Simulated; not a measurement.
The system is CS2.

```
CELL_PARAMETERS angstrom
3.64579 -2.99431 0.00000
3.64579 2.99431 0.00000
0.00000 0.00000 9.85126
ATOMIC_POSITIONS crystal
S 0.18152 0.81848 0.88687
S 0.31848 0.68152 0.38687
S 0.68152 0.31848 0.61313
S 0.81848 0.18152 0.11313
C 0.50000 0.50000 0.50000
C 0.00000 0.00000 0.00000
```

The cell comes from a database or a generator and needn't be the stable form of this composition.

```yaml
Program: an electronic-structure code
Task: relaxation of cell and atoms
Functional: PBEsol
Potentials_or_basis: built-in PAW
Cutoff: "420 eV (not typed: the program's choice for these potentials)"
k_mesh: 6 × 6 × 3
Occupations: fermi-dirac, width 0.05 eV
Spin: no spin polarisation
```

At the start: volume 35.85 Å³/atom.

Problem. Where does the relaxation end?

Solution. It ends after 15 steps and the volume is 27.53 Å³/atom (-23.2 %); space group Cmce (No. 64, to 0.05 Å).

The path:
| step | energy change (eV) | largest force (eV/Å) | volume (Å³) |
| --- | --- | --- | --- |
| 1 | 0.0000 | 0.0852 | 215.09 |
| 2 | -0.0066 | 0.0463 | 210.72 |
| 3 | -0.0420 | 0.0842 | 182.88 |
| 4 | -0.0536 | 0.2465 | 160.06 |
| 5 | -0.0583 | 0.0469 | 164.16 |
| 6 | -0.0565 | 0.0361 | 169.86 |
| 7 | -0.0582 | 0.0074 | 167.58 |
| 8 | -0.0587 | 0.0140 | 166.66 |
| 9 | -0.0592 | 0.0019 | 166.43 |
| 10 | -0.0595 | 0.0220 | 166.12 |
| 11 | -0.0601 | 0.0055 | 166.28 |
| 12 | -0.0601 | 0.0098 | 166.53 |
| 13 | -0.0540 | 0.0103 | 166.53 |
| 14 | -0.0551 | 0.0111 | 165.16 |
| 15 | -0.0545 | 0.0112 | 165.16 |

Final structure:
```xyz
6
Lattice="3.0923 -2.8214 0.0000 3.0923 2.8214 0.0000 0.0000 0.0000 9.4650" Properties=species:S:1:pos:R:3 pbc="T T T"
S     3.0923    1.8296    8.2625
S     3.0923    0.9918    3.5300
S     3.0923   -0.9918    5.9350
S     3.0923   -1.8296    1.2025
C     3.0923    0.0000    4.7325
C     0.0000    0.0000    0.0000
```

Caveat: the volume moved by over 15 %; the plane-wave basis is chosen anew once the cell has moved, so the energies of steps on either side of that aren't comparable; the PAW data sets come from PBE, with cores solved anew for the run's functional, which leaves a small shift of forces and pressure.

The PBEsol cell relaxation behind this (6 atoms in its input) took 20 s (wall time) on 2 threads of AMD EPYC 9R45 (Zen 5), with a peak memory of 0.54 GiB. Command: `dft run input.yaml --threads 2 --pin off --max-ram 5632MiB --backend cpu --events-out ev --progress --plain --runs-dir out`. The host was shared with other jobs. The program was a development build.
